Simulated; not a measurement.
# GdBRh3 (Pm-3m): equation of state with a fit, by script

Where is the equilibrium volume of GdBRh3 (Pm-3m), and how stiff is it? The task is an equation of state with a fit, for GdBRh3 (Pm-3m).

All numbers are computed with an electronic-structure code through its Python package. Level of theory: DFT r2SCAN, plane waves, PAW.

### 1 The system

It takes space group Pm-3m (No. 221, cubic). The conventional cell has a = 4.183 Å, b = 4.183 Å, c = 4.183 Å, α = 90.00°, β = 90.00°, γ = 90.00°. Gd (site symmetry m-3m) has 12 Rh at 2.96 Å in its first shell of neighbours. Around B (site symmetry m-3m) lie 6 Rh at 2.09 Å. Rh (site symmetry 4/mmm) is surrounded by 2 B at 2.09 Å.

The script holds or builds the structure itself.

### 2 Script

gdbrh3_eos.py reads:

```python
# -*- coding: utf-8 -*-
"""Energy against volume for GdBRh3, with a fit."""

import dft as az
import numpy as np

VECTORS = np.array([
    [4.183, 0.0, 0.0],
    [0.0, 4.183, 0.0],
    [0.0, 0.0, 4.183],
])
SITES = [
    ("Gd", (0.0, 0.0, 0.0), 4.9),
    ("B", (0.5, 0.5, 0.5), 0.0),
    ("Rh", (0.0, 0.5, 0.5), 0.0),
    ("Rh", (0.5, 0.0, 0.5), 0.0),
    ("Rh", (0.5, 0.5, 0.0), 0.0),
]


def build(cell):
    crystal = az.Crystal(lattice=az.Lattice.of(cell))
    for symbol, position, moment in SITES:
        crystal = crystal.atom(symbol, position, moment=moment or None)
    return crystal

# uniform scaling of the cell
volumes, energies = [], []
for scale in np.linspace(0.92, 1.08, 7):
    cell = VECTORS * scale ** (1 / 3)
    calculation = (
        build(cell).calculation()
        .occupations(az.OccupationsMethod.FERMI_DIRAC, width=0.1)
        .functional("r2scan")
        .basis(23 * az.Ha)
        .spin("collinear")  # two spin channels
        .kpoints(7, 7, 7)  # the mesh must be finer for metals
    )
    data = calculation.run(threads=1).report
    volumes.append(abs(np.linalg.det(cell)) / len(SITES))
    energies.append(data["free_energy_ev"] / len(SITES))
    print(f"V = {volumes[-1]:8.4f} A^3/atom  F = {energies[-1]:.5f} eV/atom")

# third-order Birch-Murnaghan: a cubic in V^(-2/3)
x = np.array(volumes) ** (-2 / 3)
poly = np.polynomial.Polynomial.fit(x, energies, 3).convert()
roots = poly.deriv().roots()
x0 = min((r.real for r in roots if abs(r.imag) < 1e-9 and poly.deriv(2)(r.real) > 0), key=lambda r: abs(r - x.mean()))
v0 = x0 ** -1.5
b0 = 4 / 9 * poly.deriv(2)(x0) * v0 ** (-7 / 3) * 160.21766
b1 = 4 + 2 / 3 * x0 * poly.deriv(3)(x0) / poly.deriv(2)(x0)
print(f"V0 = {v0:.4f} A^3/atom, B0 = {b0:.1f} GPa, dB/dP = {b1:.2f}")
```

### 3 The input behind the calls

The engine receives this input (first run):

```yaml
crystal:
  lattice:
    - [4.068339060073474, 0.0, 0.0]
    - [0.0, 4.068339060073474, 0.0]
    - [0.0, 0.0, 4.068339060073474]
  atoms:
    - { symbol: Gd, position: [0.0, 0.0, 0.0], spin: 4.9 }
    - { symbol: B, position: [0.5, 0.5, 0.5] }
    - { symbol: Rh, position: [0.0, 0.5, 0.5] }
    - { symbol: Rh, position: [0.5, 0.0, 0.5] }
    - { symbol: Rh, position: [0.5, 0.5, 0.0] }
basis:
  ecutwfc: 625.861883657724
kpoints:
  mp_grid:
    grid: [7, 7, 7]
hamiltonian:
  xc: r2scan
magnetization:
  spin_polarized: true
scf:
  occupations:
    method: fermi_dirac
    width: 0.1
```

### 4 The run

The run is started by

```bash
$ python gdbrh3_eos.py
```

The log of the run:

```text
DeckWarning: where an SCF of this run starts from atoms to list the orders of its open shells, Gd (site 0, from 0) starts with 6.64 μB on its 4f shell, in the place of the 4.90 μB that the deck gives it: an open f shell starts with all that it can hold by [...]
V =  13.4673 A^3/atom  F = -5750.44612 eV/atom
V =  13.8577 A^3/atom  F = -5750.48829 eV/atom
V =  14.2480 A^3/atom  F = -5750.51314 eV/atom
V =  14.6384 A^3/atom  F = -5750.52306 eV/atom
V =  15.0288 A^3/atom  F = -5750.52012 eV/atom
V =  15.4191 A^3/atom  F = -5750.50609 eV/atom
V =  15.8095 A^3/atom  F = -5750.48249 eV/atom
V0 = 14.7368 A^3/atom, B0 = 191.6 GPa, dB/dP = 4.59
```

(Warnings from the package without file and line, shortened.)

Run time: 7.4 min. Hardware: 1 thread of Arm Neoverse V1, shared host; peak memory 0.74 GiB.

### 5 Inputs of later runs

The engine's inputs for some of the other runs:

Run 2, against run 1:

```diff
@@ -3,3 +3,3 @@
-    - [4.068339060073474, 0.0, 0.0]
-    - [0.0, 4.068339060073474, 0.0]
-    - [0.0, 0.0, 4.068339060073474]
+    - [4.107272899998239, 0.0, 0.0]
+    - [0.0, 4.107272899998239, 0.0]
+    - [0.0, 0.0, 4.107272899998239]
```

Run 5, against run 1:

```diff
@@ -3,3 +3,3 @@
-    - [4.068339060073474, 0.0, 0.0]
-    - [0.0, 4.068339060073474, 0.0]
-    - [0.0, 0.0, 4.068339060073474]
+    - [4.219856524624732, 0.0, 0.0]
+    - [0.0, 4.219856524624732, 0.0]
+    - [0.0, 0.0, 4.219856524624732]
```

Run 7, against run 1:

```diff
@@ -3,3 +3,3 @@
-    - [4.068339060073474, 0.0, 0.0]
-    - [0.0, 4.068339060073474, 0.0]
-    - [0.0, 0.0, 4.068339060073474]
+    - [4.291697630969174, 0.0, 0.0]
+    - [0.0, 4.291697630969174, 0.0]
+    - [0.0, 0.0, 4.291697630969174]
```

### 6 Run by run

One row for each of the 7 runs:

```csv
run,volume (Å³/atom),energy from run 4 (meV/atom),moment (μB/cell),SCF cycles,CPU time (s)
1,13.467,76.95,6.73,18,58
2,13.858,34.78,6.69,20,70
3,14.248,9.93,6.64,19,63
4,14.638,0.00,6.58,19,63
5,15.029,2.94,6.53,18,60
6,15.419,16.98,6.49,19,64
7,15.809,40.57,6.45,18,60
```

Energies are free energies F = E - TS of the smeared occupations. 

### 7 Results

```
                      quantity           value
                 runs compared               7
               range of energy  76.95 meV/atom
lowest point, volume (Å³/atom)          14.638
      equilibrium volume (fit)   14.74 Å³/atom
            bulk modulus (fit)         192 GPa
```

What this shows: A third-order Birch-Murnaghan fit through the 7 points has its minimum at 14.74 Å³ an atom, 0.7 % above the typed cell, with a bulk modulus of 192 GPa and dB/dP = 4.6. From that minimum the energy rises by 77.3 meV an atom on the compressed side and 41.0 meV on the expanded side. Reading the output:
- Open f shells: without a Hubbard U, without spin-orbit coupling; the state reached hangs on the start and needn't be the lowest.
- For a metal this k-point mesh is coarse: on a finer one energies can move by several to tens of meV an atom and pressures by half a GPa or more, differences at one mesh by less.
- r2SCAN tends to overestimate the moments of itinerant magnets.
